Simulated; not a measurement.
# C₂H₆OSi: single points with varied inputs, part 2 of 2

Gaussian basis; the settings change from run to run.

## Step 7: wB97M-V/STO-3G

This run has charge +1, multiplicity 2, atoms shaken by 0.15 Å.

The input, in.yaml:

```yaml
crystal:
  periodic: [false, false, false]
  atoms:
    - {symbol: O, position_ang: [-0.685221, 1.281778, -1.248313]}
    - {symbol: C, position_ang: [-0.561791, 0.605486, 0.086521]}
    - {symbol: C, position_ang: [-0.222079, -1.078413, -0.130317]}
    - {symbol: Si, position_ang: [1.047277, 0.222971, 0.638664]}
    - {symbol: H, position_ang: [-1.351713, 0.738464, -1.955204]}
    - {symbol: H, position_ang: [-1.358976, 0.776691, 0.584912]}
    - {symbol: H, position_ang: [-0.579578, -1.726113, 0.600815]}
    - {symbol: H, position_ang: [-0.112136, -1.319977, -1.070640]}
    - {symbol: H, position_ang: [1.548735, 0.532288, 2.031813]}
    - {symbol: H, position_ang: [2.523579, 0.920731, -0.355355]}
basis:
  gaussian: {orbitals: STO-3G}
total_charge: 1
magnetization: {spin_polarized: true, initial_magnetization: 1}
hamiltonian: {xc: {name: wB97M-V}}
output: {forces: true}
```

The run is started by

```sh
> dft run in.yaml --threads 2 --pin off --events-out ev --progress --plain --max-ram 4352MiB
```

The program printed:

```text
Functional definition: wB97M-V
  name "wB97M-V"
  cite "Mardirossian & Head-Gordon, J. Chem. Phys. 144, 214110 (2016) doi:10.1063/1.4952647"
  cite "Becke, J. Chem. Phys. 107, 8554 (1997) doi:10.1063/1.475007"
  cite "Vydrov & Van Voorhis, J. Chem. Phys. 133, 244103 (2010) doi:10.1063/1.3521275"
  # Of w^i u^j: cxij and so on, Table III.
  parameter omega = 0.3/bohr
  parameter cx = 0.15
  parameter cx01 = 1.007
  parameter cx10 = 0.259
  parameter css00 = 0.443
  parameter css04 = -1.437
  parameter css10 = -4.535
  parameter css20 = -3.390
  parameter css43 = 4.278
  parameter cos00 = 1.000
  parameter cos10 = 1.358
  parameter cos20 = 2.924
  parameter cos21 = -8.812
  parameter cos60 = -1.390
  parameter cos61 = 9.142
  parameter b = 6.0
  parameter c = 0.01
  gx(w, u) = 1 - cx + cx01*u + cx10*w
  gss(w, u) = css00 + css04*u^4 + css10*w + css20*w^2 + css43*w^4*u^3
  gos(w, u) = cos00 + cos10*w + (cos20 + cos21*u)*w^2 + (cos60 + cos61*u)*w^6
  exchange = spin_sum(e_x_unif_sr(omega)*gx(b97_w, b97_u_x)) + cx*exact_x_sr(omega) + exact_x_lr(omega)
  correlation = spin_sum(e_c_pw_mod_same_spin*gss(b97_w, b97_u_same))
      + integral(e_c_pw_mod_opposite_spin*gos(b97_w_opposite, b97_u_opposite)) + vv10(b, c)
393 factors; integrals over basis functions are off by at most 4.0e-5 eV
162 factors; integrals over basis functions are off by at most 1.9e-6 eV
mean field evaluation 1: about -11933.8585 eV, gradient 2.2e1 eV
mean field evaluation 2: about -11930.6937 eV, gradient 3.4e1 eV
mean field evaluation 4: about -11938.3856 eV, gradient 2.3e0 eV
mean field evaluation 8: about -11938.4222 eV, gradient 3.8e-1 eV
mean field evaluation 16: about -11938.4281 eV, gradient 6.0e-3 eV
mean field -11938.42814104 eV, -438.7291420260 hartree, gradient 6.3e-5 eV, S^2 0.760150; 2 other end points of the search recorded, 0 dependent functions left out
the calculation of the forces begins
reference -11938.42816938 eV, -438.7291430676 hartree; 20, 19 occupied and 10, 11 virtual orbitals, 393 factors
Total energy: -11938.42816938 eV, -438.7291430676 hartree
Atom 0 at    -0.685221     1.281778    -1.248313 Å, force    -0.622855    -1.835106    -0.279156 eV/Å
Atom 1 at    -0.561791     0.605486     0.086521 Å, force     4.104519    -2.489758    -8.553512 eV/Å
Atom 2 at    -0.222079    -1.078413    -0.130317 Å, force     1.222844     7.112704     6.161818 eV/Å
Atom 3 at     1.047277     0.222971     0.638664 Å, force     7.710751     2.134312    -0.969704 eV/Å
Atom 4 at    -1.351713     0.738464    -1.955204 Å, force     1.365453     1.081749     2.472070 eV/Å
Atom 5 at    -1.358976     0.776691     0.584912 Å, force    -7.540940     1.208933     5.159838 eV/Å
Atom 6 at    -0.579578    -1.726113     0.600815 Å, force    -1.606797    -1.899815     1.396467 eV/Å
Atom 7 at    -0.112136    -1.319977    -1.070640 Å, force     0.774236    -2.140174    -6.518329 eV/Å
Atom 8 at     1.548735     0.532288     2.031813 Å, force    -1.229428    -0.972924    -1.001354 eV/Å
Atom 9 at     2.523579     0.920731    -0.355355 Å, force    -4.177784    -2.199920     2.131861 eV/Å
Dipole moment:    -0.243228    -0.175253    -0.162045 e Å
```

Run time: 3.1 s. Hardware: 2 threads of Intel Xeon 6975P-C, shared host.

Largest force 9.809 eV/Å, ⟨S²⟩ 0.760.

## Step 8: revPBE0/def2-SVP

Set apart from the defaults: multiplicity 3, D4 dispersion.

The input, in.yaml:

```yaml
crystal:
  periodic: [false, false, false]
  atoms:
    - {symbol: O, position_ang: [-0.759252, 1.058541, -1.275207]}
    - {symbol: C, position_ang: [-0.581838, 0.455799, -0.026617]}
    - {symbol: C, position_ang: [-0.062548, -0.992177, 0.007584]}
    - {symbol: Si, position_ang: [1.123631, 0.265300, 0.681997]}
    - {symbol: H, position_ang: [-1.471166, 0.596165, -1.729776]}
    - {symbol: H, position_ang: [-1.387592, 0.646067, 0.685333]}
    - {symbol: H, position_ang: [-0.590458, -1.701453, 0.636876]}
    - {symbol: H, position_ang: [0.202654, -1.393493, -0.967428]}
    - {symbol: H, position_ang: [1.319548, 0.397889, 2.141419]}
    - {symbol: H, position_ang: [2.290220, 0.616362, -0.151280]}
basis:
  gaussian: {orbitals: def2-SVP}
magnetization: {spin_polarized: true, initial_magnetization: 2}
hamiltonian: {xc: {name: revPBE0}, dispersion: d4}
output: {forces: true}
```

The command is unchanged.

The program printed, shortened:

```text
Functional definition: revPBE0
  name "revPBE0"
  cite "Zhang & Yang, Phys. Rev. Lett. 80, 890 (1998) doi:10.1103/PhysRevLett.80.890"
  cite "Adamo & Barone, J. Chem. Phys. 110, 6158 (1999) doi:10.1063/1.478522"
  cite "Perdew, Burke & Ernzerhof, Phys. Rev. Lett. 77, 3865 (1996) doi:10.1103/PhysRevLett.77.3865"
[...]
898 factors; integrals over basis functions are off by at most 1.3e-3 eV
[...]
mean field -12080.75492567 eV, -443.9595548886 hartree, gradient 3.5e-5 eV, S^2 2.011267; 4 other end points of the search recorded, 0 dependent functions left out
[...]
reference -12080.75495825 eV, -443.9595560857 hartree; 21, 19 occupied and 69, 71 virtual orbitals, 898 factors
Total energy: -12081.18675263 eV, -443.9754242366 hartree
Atom 0 at    -0.759252     1.058541    -1.275207 Å, force     0.512150     0.126127     1.345166 eV/Å
Atom 1 at    -0.581838     0.455799    -0.026617 Å, force    -4.019516    -2.604266    -3.582283 eV/Å
Atom 2 at    -0.062548    -0.992177     0.007584 Å, force    -3.152200     0.793344    -1.581472 eV/Å
Atom 3 at     1.123631     0.265300     0.681997 Å, force     6.334746     1.747733     3.075859 eV/Å
Atom 4 at    -1.471166     0.596165    -1.729776 Å, force     0.003318    -0.290717    -0.242131 eV/Å
Atom 5 at    -1.387592     0.646067     0.685333 Å, force     0.137616     0.587160     0.738683 eV/Å
Atom 6 at    -0.590458    -1.701453     0.636876 Å, force     0.065984    -0.161586     0.736914 eV/Å
Atom 7 at     0.202654    -1.393493    -0.967428 Å, force     0.448488     0.010428    -0.318303 eV/Å
Atom 8 at     1.319548     0.397889     2.141419 Å, force    -0.197176    -0.148231     0.010096 eV/Å
Atom 9 at     2.290220     0.616362    -0.151280 Å, force    -0.133411    -0.059993    -0.182529 eV/Å
Dipole moment:    -0.735266    -0.388587    -0.231718 e Å
```

Wall time 2.5 s (2 threads of Intel Xeon 6975P-C, shared host).

Largest force 7.256 eV/Å, dipole 4.15 D, ⟨S²⟩ 2.011.

## Step 9: PBE/STO-3G

Options: multiplicity 3, restricted open-shell orbitals, atoms shaken by 0.03 Å.

The input, in.yaml:

```yaml
crystal:
  periodic: [false, false, false]
  atoms:
    - {symbol: O, position_ang: [-0.742480, 1.058523, -1.294254]}
    - {symbol: C, position_ang: [-0.581321, 0.442929, -0.083033]}
    - {symbol: C, position_ang: [-0.050420, -1.064566, 0.028065]}
    - {symbol: Si, position_ang: [1.146867, 0.321392, 0.711954]}
    - {symbol: H, position_ang: [-1.480853, 0.569766, -1.678640]}
    - {symbol: H, position_ang: [-1.428658, 0.672956, 0.700870]}
    - {symbol: H, position_ang: [-0.604172, -1.701854, 0.617300]}
    - {symbol: H, position_ang: [0.173099, -1.430276, -0.958665]}
    - {symbol: H, position_ang: [1.340107, 0.421398, 2.179398]}
    - {symbol: H, position_ang: [2.327022, 0.589806, -0.092990]}
basis:
  gaussian: {orbitals: STO-3G}
magnetization: {spin_polarized: false, initial_magnetization: 2}
hamiltonian: {xc: {name: PBE}}
output: {forces: true}
```

Launched as before.

The program printed, shortened:

```text
Functional definition: PBE
  name "PBE"
  cite "Perdew, Burke & Ernzerhof, Phys. Rev. Lett. 77, 3865 (1996) doi:10.1103/PhysRevLett.77.3865"
  parent pbe
[...]
392 factors; integrals over basis functions are off by at most 3.9e-5 eV
[...]
mean field -11932.41425453 eV, -438.5081357730 hartree, gradient 1.6e-5 eV, S^2 2.000000; 7 other end points of the search recorded, 0 dependent functions left out
[...]
reference -11932.41427676 eV, -438.5081365900 hartree; 21, 19 occupied and 9, 11 virtual orbitals, 392 factors
Total energy: -11932.41427676 eV, -438.5081365900 hartree
Atom 0 at    -0.742480     1.058523    -1.294254 Å, force     2.256158     3.178196    -0.015865 eV/Å
Atom 1 at    -0.581321     0.442929    -0.083033 Å, force    -4.295147    -2.944719     2.005373 eV/Å
Atom 2 at    -0.050420    -1.064566     0.028065 Å, force    -1.651222     2.688073    -2.998914 eV/Å
Atom 3 at     1.146867     0.321392     0.711954 Å, force     6.094400     3.710761     3.859989 eV/Å
Atom 4 at    -1.480853     0.569766    -1.678640 Å, force    -2.890482    -2.389150    -2.644922 eV/Å
Atom 5 at    -1.428658     0.672956     0.700870 Å, force     1.687129    -0.023757    -0.827137 eV/Å
Atom 6 at    -0.604172    -1.701854     0.617300 Å, force    -1.670058    -2.097891     2.184536 eV/Å
Atom 7 at     0.173099    -1.430276    -0.958665 Å, force     0.575206    -0.671601    -0.831544 eV/Å
Atom 8 at     1.340107     0.421398     2.179398 Å, force    -0.064664    -0.848239    -0.696870 eV/Å
Atom 9 at     2.327022     0.589806    -0.092990 Å, force    -0.041320    -0.601674    -0.034645 eV/Å
Dipole moment:    -0.362287    -0.166645    -0.132051 e Å
```

Run time: 1.2 s. Hardware: 2 threads of Intel Xeon 6975P-C, shared host.

Largest force 8.112 eV/Å, dipole 2.02 D.

## Step 10: SPW92/def2-mTZVP

The input, in.yaml:

```yaml
crystal:
  periodic: [false, false, false]
  atoms:
    - {symbol: O, position_ang: [-0.759252, 1.058541, -1.275207]}
    - {symbol: C, position_ang: [-0.581838, 0.455799, -0.026617]}
    - {symbol: C, position_ang: [-0.062548, -0.992177, 0.007584]}
    - {symbol: Si, position_ang: [1.123631, 0.265300, 0.681997]}
    - {symbol: H, position_ang: [-1.471166, 0.596165, -1.729776]}
    - {symbol: H, position_ang: [-1.387592, 0.646067, 0.685333]}
    - {symbol: H, position_ang: [-0.590458, -1.701453, 0.636876]}
    - {symbol: H, position_ang: [0.202654, -1.393493, -0.967428]}
    - {symbol: H, position_ang: [1.319548, 0.397889, 2.141419]}
    - {symbol: H, position_ang: [2.290220, 0.616362, -0.151280]}
basis:
  gaussian: {orbitals: def2-mTZVP}
hamiltonian: {xc: {name: SPW92}}
```

Launched as before.

The program printed:

```text
Functional definition: SPW92
  name "SPW92"
  cite "Dirac, Proc. Camb. Phil. Soc. 26, 376 (1930) doi:10.1017/S0305004100016108"
  cite "Slater, Phys. Rev. 81, 385 (1951) doi:10.1103/PhysRev.81.385"
  cite "Perdew & Wang, Phys. Rev. B 45, 13244 (1992) doi:10.1103/PhysRevB.45.13244"
  exchange = slater_x
  correlation = pw_c
998 factors; their error is unknown
mean field evaluation 1: about -12014.8303 eV, gradient 8.1e1 eV
mean field evaluation 2: about -11906.4824 eV, gradient 1.9e2 eV
mean field evaluation 4: about -12028.8091 eV, gradient 2.0e1 eV
mean field evaluation 8: about -12029.6032 eV, gradient 2.7e-1 eV
mean field evaluation 16: about -12029.5676 eV, gradient 1.4e-4 eV
mean field -12029.56763882 eV, -442.0784567927 hartree, gradient 3.1e-5 eV, S^2 0.000000; 0 other end points of the search recorded, 0 dependent functions left out
reference -12029.56767683 eV, -442.0784581897 hartree; 20, 20 occupied and 82, 82 virtual orbitals, 998 factors
Total energy: -12029.56767683 eV, -442.0784581897 hartree
```

Wall time 0.45 s (2 threads of Intel Xeon 6975P-C, shared host).

## Step 11: All runs side by side

```tsv
level	charge	multiplicity	geometry	functions	energy (eV)	time
PBE0-DH/pcseg-2	0	1	scaled	208	-12087.463	5 s
r2SCAN50/aug-pcseg-2	0	1	relaxed	326	-12092.577	4.5 s
wB97M-V/cc-pVTZ	0	1	relaxed	208	-12094.254	4.5 s
RPBE/6-31++G**	0	3	relaxed	116	-12090.105	4.5 s
HSE06/def2-SVP	0	1	relaxed	90	-12080.781	0.75 s
wB97M-V/STO-3G	1	2	shaken	30	-11938.428	3.1 s
revPBE0/def2-SVP	0	3	relaxed	90	-12081.187	2.5 s
PBE/STO-3G	0	3	shaken	30	-11932.414	1.2 s
SPW92/def2-mTZVP	0	1	relaxed	102	-12029.568	0.45 s
```

## Step 12: What came out

This closing draws on all 2 parts.

| quantity | value |
| --- | --- |
| runs | 9 |
| quickest | SPW92/def2-mTZVP, 0.45 s |
| slowest | PBE0-DH/pcseg-2, 5 s |
| spread of total energies, same state and geometry | 64.7 eV |

What this shows: PBE0-DH/pcseg-2 took 11 times as long as SPW92/def2-mTZVP. The jobs differ in tasks and options as well as level. The totals spread over 65 eV; they can't be compared across methods or bases.
